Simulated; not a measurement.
# C₂H₇NOSi: one molecule under many settings, part 2 of 2

Gaussian basis; the settings change from run to run. Earlier steps stand in the parts before.

## Step 9: PBEsol/cc-pVTZ

This run has charge +1, multiplicity 2, atoms shaken by 0.08 Å, a point charge of 2.00 e beside it, D3(BJ) with three-body dispersion.

Input file in.yaml:

```yaml
crystal:
  periodic: [false, false, false]
  atoms:
    - {symbol: C, position_ang: [-1.409813, 0.284171, 0.945100]}
    - {symbol: Si, position_ang: [0.302358, 0.052186, -0.103392]}
    - {symbol: N, position_ang: [1.424254, 0.313781, 0.813682]}
    - {symbol: C, position_ang: [0.159073, -1.068989, -1.574395]}
    - {symbol: O, position_ang: [0.147593, 0.658359, -1.582762]}
    - {symbol: H, position_ang: [-1.415648, 1.375522, 1.301568]}
    - {symbol: H, position_ang: [-1.517817, -0.221304, 1.865764]}
    - {symbol: H, position_ang: [-2.228149, 0.076268, 0.213928]}
    - {symbol: H, position_ang: [2.619944, 0.389683, 0.530279]}
    - {symbol: H, position_ang: [1.488349, 0.828833, 1.830801]}
    - {symbol: H, position_ang: [-0.679195, -1.402895, -2.191420]}
    - {symbol: H, position_ang: [1.357448, -1.286150, -2.056477]}
basis:
  gaussian: {orbitals: cc-pVTZ, point_charges: [{charge: 2.00, position_ang: [6.924, -0.259, 0.345]}]}
total_charge: 1
magnetization: {spin_polarized: true, initial_magnetization: 1}
hamiltonian: {xc: {name: PBEsol}, dispersion: d3bjatm}
output: {forces: true}
```

Started as:

```sh
$ dft run in.yaml --threads 4 --pin off --events-out ev --progress --plain --max-ram 10444MiB
```

Standard output, cut to the lines that bear on the results:

```text
Functional definition: PBEsol
  name "PBEsol"
  cite "Perdew et al., Phys. Rev. Lett. 100, 136406 (2008) doi:10.1103/PhysRevLett.100.136406"
  cite "Perdew, Burke & Ernzerhof, Phys. Rev. Lett. 77, 3865 (1996) doi:10.1103/PhysRevLett.77.3865"
  parent pbesol
[...]
1365 factors; their error is unknown
[...]
mean field -13541.84428790 eV, -497.6535985885 hartree, gradient 1.8e-5 eV, S^2 0.753528; 5 other end points of the search recorded, 0 dependent functions left out
[...]
reference -13541.84432875 eV, -497.6536000898 hartree; 24, 23 occupied and 228, 229 virtual orbitals, 1365 factors
Total energy: -13541.93961094 eV, -497.6571016458 hartree
Atom 0 at    -1.409813     0.284171     0.945100 Å, force     0.137620     1.635232    -1.385746 eV/Å
Atom 1 at     0.302358     0.052186    -0.103392 Å, force   -11.075851    -0.647564    -3.706344 eV/Å
Atom 2 at     1.424254     0.313781     0.813682 Å, force    14.420687     3.899350     9.272996 eV/Å
Atom 3 at     0.159073    -1.068989    -1.574395 Å, force     4.062697     1.963356    -2.965859 eV/Å
Atom 4 at     0.147593     0.658359    -1.582762 Å, force     0.502479    -2.182068    -1.068626 eV/Å
Atom 5 at    -1.415648     1.375522     1.301568 Å, force     0.320637    -0.722453    -1.001492 eV/Å
Atom 6 at    -1.517817    -0.221304     1.865764 Å, force     0.077588    -1.521115     1.064355 eV/Å
Atom 7 at    -2.228149     0.076268     0.213928 Å, force     0.374317     0.096339     0.388700 eV/Å
Atom 8 at     2.619944     0.389683     0.530279 Å, force    -4.652332    -0.214442     0.519228 eV/Å
Atom 9 at     1.488349     0.828833     1.830801 Å, force    -0.864611    -1.867272    -2.876534 eV/Å
Atom 10 at    -0.679195    -1.402895    -2.191420 Å, force    -0.400158    -0.451549     0.474579 eV/Å
Atom 11 at     1.357448    -1.286150    -2.056477 Å, force    -3.572757     0.059270     1.281609 eV/Å
Dipole moment:    -0.100600    -0.242528     0.387977 e Å
```

Wall time 9.5 s (4 threads of Arm Neoverse V1, shared host); peak memory 0.45 GiB.

Largest force 17.583 eV/Å, ⟨S²⟩ 0.754.

## Step 10: rPW86-PBE/STO-3G

Set apart from the defaults: D3(BJ) with three-body dispersion, high accuracy.

Input file in.yaml:

```yaml
crystal:
  periodic: [false, false, false]
  atoms:
    - {symbol: C, position_ang: [-1.390860, 0.319206, 0.881662]}
    - {symbol: Si, position_ang: [0.165332, 0.066645, -0.086539]}
    - {symbol: N, position_ang: [1.506968, 0.358185, 0.906009]}
    - {symbol: C, position_ang: [0.265424, -0.924159, -1.585745]}
    - {symbol: O, position_ang: [0.185884, 0.570504, -1.660061]}
    - {symbol: H, position_ang: [-1.464786, 1.350582, 1.236949]}
    - {symbol: H, position_ang: [-1.432631, -0.343473, 1.748815]}
    - {symbol: H, position_ang: [-2.256431, 0.117706, 0.248767]}
    - {symbol: H, position_ang: [2.454956, 0.324507, 0.572728]}
    - {symbol: H, position_ang: [1.424359, 0.812580, 1.798631]}
    - {symbol: H, position_ang: [-0.592117, -1.407112, -2.052303]}
    - {symbol: H, position_ang: [1.211000, -1.300370, -1.974813]}
basis:
  gaussian: {orbitals: STO-3G}
hamiltonian: {xc: {name: rPW86-PBE}, dispersion: d3bjatm}
accuracy: high
```

Launched as before.

Standard output:

```text
Functional definition: rPW86-PBE
  name "rPW86-PBE"
  cite "Murray, Lee & Langreth, J. Chem. Theory Comput. 5, 2754 (2009) doi:10.1021/ct900365q"
  cite "Perdew, Burke & Ernzerhof, Phys. Rev. Lett. 77, 3865 (1996) doi:10.1103/PhysRevLett.77.3865"
  parent pbe
  exchange = rpw86_x
  correlation = pbe_c
794 factors; integrals over basis functions are off by at most 2.6e-9 eV
mean field evaluation 1: about -13452.5945 eV, gradient 3.1e1 eV
mean field evaluation 2: about -13447.6285 eV, gradient 5.3e1 eV
mean field evaluation 4: about -13455.7474 eV, gradient 3.1e0 eV
mean field evaluation 8: about -13455.6518 eV, gradient 7.1e-2 eV
mean field evaluation 16: about -13455.6518 eV, gradient 3.4e-6 eV
mean field -13455.65182053 eV, -494.4860838363 hartree, gradient 4.0e-8 eV, S^2 0.000000; 0 other end points of the search recorded, 0 dependent functions left out
reference -13455.65183073 eV, -494.4860842110 hartree; 24, 24 occupied and 12, 12 virtual orbitals, 794 factors
Total energy: -13455.89305399 eV, -494.4949490021 hartree
```

Run time: 3 s. Hardware: 4 threads of Arm Neoverse V1, shared host; peak memory 0.3 GiB.

## Step 11: All runs side by side

```tsv
level	charge	multiplicity	geometry	functions	energy (eV)	time
B97M-V/cc-pVDZ	0	1	relaxed	109	-13618.164	4.1 s
wB97M-V/def2-SVPD	0	1	relaxed, point charge	163	-13594.180	8.5 s
B2PLYP/cc-pVTZ-DK	0	1	relaxed	252	-13617.943	4.7 s
BHLYP/pcseg-2	0	1	shaken, point charge	252	-13600.996	4.1 s
wB97M-V/ANO-RCC-VTZP	0	3	relaxed	252	-13617.339	62 s
revPBE0/def2-TZVP	0	1	relaxed	203	-13602.737	14 s
RPBE/def2-mTZVP	0	1	shaken	124	-13589.074	4.9 s
PBEsol/cc-pVTZ	1	2	shaken, point charge	252	-13541.940	9.5 s
rPW86-PBE/STO-3G	0	1	relaxed	36	-13455.893	3 s
```

## Step 12: Summary of results

The summary covers parts 1 to 2.

| quantity | value |
| --- | --- |
| runs | 9 |
| quickest | rPW86-PBE/STO-3G, 3 s |
| slowest | wB97M-V/ANO-RCC-VTZP, 62 s |
| spread of total energies, same state and geometry | 162.3 eV |

What this shows: wB97M-V/ANO-RCC-VTZP took 21 times as long as rPW86-PBE/STO-3G. The jobs differ in tasks and options as well as level. The totals spread over 162 eV; they can't be compared across methods or bases. Some of these runs are scalar-relativistic and others not, which shifts the totals of all-electron atoms past neon by several eV an atom and more; core potentials, where a basis has them, take the core out of the total altogether. At the PBE0-D4/def2-TZVP geometry and in the same state, the sound runs without point charges leave forces up to 0.18 eV/Å (revPBE0/def2-TZVP), against 56.0 eV/Å where the atoms were moved.
